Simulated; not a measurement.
# GaH2+ (triplet): trial inputs and their diagnosis at scale of all distances = 1.275

3 inputs are run for GaH2+ (triplet) as typed; the log has to tell whether the result can be used and what must change.

Computed with an electronic-structure code, Gaussian basis. Level: the settings change from run to run.

8 further runs of the same task are left out: 6 that didn't finish, 2 set aside as unsound or not needed.

## Step 1: The system

The geometry derives from a PBE0/def2-TZVP stationary point (not a proven minimum). All distances are scaled together. No spin-orbit coupling is included. The filled d shell of Ga may be among the frozen orbitals whatever the setting's name suggests; the logs give the count.

3 atoms, charge 1, spin multiplicity 3.

Atoms are counted from 1 here; the program's logs count them from 0.

No contacts short enough for the rule that draws bonds.

## Step 2: Try 1

File in.yaml:

```yaml
crystal:
  periodic: [false, false, false]
  atoms:
    - {symbol: Ga, position_ang: [0.000000, 0.000000, -0.051278]}
    - {symbol: H, position_ang: [0.000000, 1.323771, 1.773535]}
    - {symbol: H, position_ang: [0.000000, -1.323771, 1.773535]}
basis:
  gaussian: {orbitals: def2-SVP}
total_charge: 1
magnetization: {spin_polarized: false, initial_magnetization: 2}
correlation: {method: sc_nevpt2, electrons: outside_noble_gas, active_space: {window: {electrons: 4, orbitals: 4}, states: [{multiplicity: 3, irrep: Sigma, weights: [1]}]}}
scf: {lower_state_search: light}
```

Command:

```
dft run in.yaml --threads 1 --pin off --events-out ev --progress --plain --max-ram 2393MiB
```

What it wrote:

```text
Functional definition: HF
  name "HF"
  cite "Fock, Z. Phys. 61, 126 (1930) doi:10.1007/BF01340294"
  parent pbe
  exchange = exact_x
  correlation = 0
668 factors; integrals over basis functions are off by at most 1.5e-7 eV
mean field evaluation 1: about -52347.3656 eV, gradient 5.7e0 eV
mean field evaluation 2: about -52347.3711 eV, gradient 5.7e0 eV
mean field evaluation 4: about -52348.1218 eV, gradient 1.7e0 eV
mean field evaluation 8: about -52348.2307 eV, gradient 1.2e-1 eV
mean field -52348.23082063 eV, -1923.7619997530 hartree, gradient 1.3e-6 eV, S^2 2.000000; 0 other end points of the search recorded, 0 dependent functions left out
reference -52348.23082063 eV, -1923.7619997530 hartree; 17, 15 occupied and 25, 27 virtual orbitals, 668 factors
Error: the irrep Sigma is not accepted for these orbitals, which take A1, B1, B2, A2, or 1 to 4
```

Wall time 0.36 s (1 thread of Arm Neoverse V2, shared host).

**Diagnosis.** The run stopped with an error. The symmetry label isn't in the molecule's group. To mend it, name an irrep that the log lists.

## Step 3: Try 2

File in.yaml:

```yaml
crystal:
  periodic: [false, false, false]
  atoms:
    - {symbol: Ga, position_ang: [0.000000, 0.000000, -0.051278]}
    - {symbol: H, position_ang: [0.000000, 1.323771, 1.773535]}
    - {symbol: H, position_ang: [0.000000, -1.323771, 1.773535]}
basis:
  gaussian: {orbitals: 6-31G}
total_charge: 1
magnetization: {spin_polarized: false, initial_magnetization: 2}
hamiltonian: {xc: pbe0}
correlation: {method: fic_mrcisd_q, electrons: all, active_space: {window: {electrons: 4, orbitals: 4}}}
```

Same command.

What it wrote:

```text
Error: invalid value for `correlation.active_space`: it starts from restricted Hartree–Fock orbitals; set hamiltonian.xc: hf without magnetization.spin_polarized
```

It took 0.03 s on 1 thread of Arm Neoverse V2, shared host.

What is wrong: The run was refused. An active space is asked on a functional's orbitals. Cure: start from Hartree-Fock.

## Step 4: Try 3

File in.yaml:

```yaml
crystal:
  periodic: [false, false, false]
  atoms:
    - {symbol: Ga, position_ang: [0.000000, 0.000000, -0.051278]}
    - {symbol: H, position_ang: [0.000000, 1.323771, 1.773535]}
    - {symbol: H, position_ang: [0.000000, -1.323771, 1.773535]}
basis:
  gaussian: {orbitals: cc-pVDZ}
total_charge: 1
magnetization: {spin_polarized: false, initial_magnetization: 2}
correlation: {method: dmrg, electrons: outside_noble_gas}
scf: {lower_state_search: off}
```

Launched as before.

What it wrote:

```text
Error: YAML parse error: error: line 11 column 23: unknown variant `dmrg`, expected one of mp2, rpa, ccsd, ccsd_t, bccd, bccd_t, ccsdt, ccsdt_q, ccsdt_q_b, ccsdtq, fci, sc_nevpt2, fic_nevpt4_sd, fic_mrcisd_q, fic_mrcisd_q_relaxed
  --> <input>:11:23
   |
 9 | total_charge: 1
10 | magnetization: {spin_polarized: false, initial_magnetization: 2}
11 | correlation: {method: dmrg, electrons: outside_noble_gas}
   |                       ^ unknown variant `dmrg`, expected one of mp2, rpa, ccsd, ccsd_t, bccd, bccd_t, ccsdt, ccsdt_q, ccsdt_q_b, ccsdtq, fci, sc_nevpt2, fic_nevpt4_sd, fic_mrcisd_q, fic_mrcisd_q_relaxed
12 | scf: {lower_state_search: off}
   |
```

Wall time 0.03 s (1 thread of Arm Neoverse V2, shared host).

What is wrong: The run was refused. The method's name isn't one that the program knows. To mend it, name one from the list in the message.

## Step 5: Summary

```
try                 level                ended                                                cause    time
  1  NEVPT2(4,4)/def2-SVP  stopped by an error     the symmetry label isn't in the molecule's group  0.36 s
  2   MRCISD+Q(4,4)/6-31G              refused  an active space is asked on a functional's orbitals  0.03 s
  3        'dmrg'/cc-pVDZ              refused   the method's name isn't one that the program knows  0.03 s
```

1 stopped by an error, 2 refused.
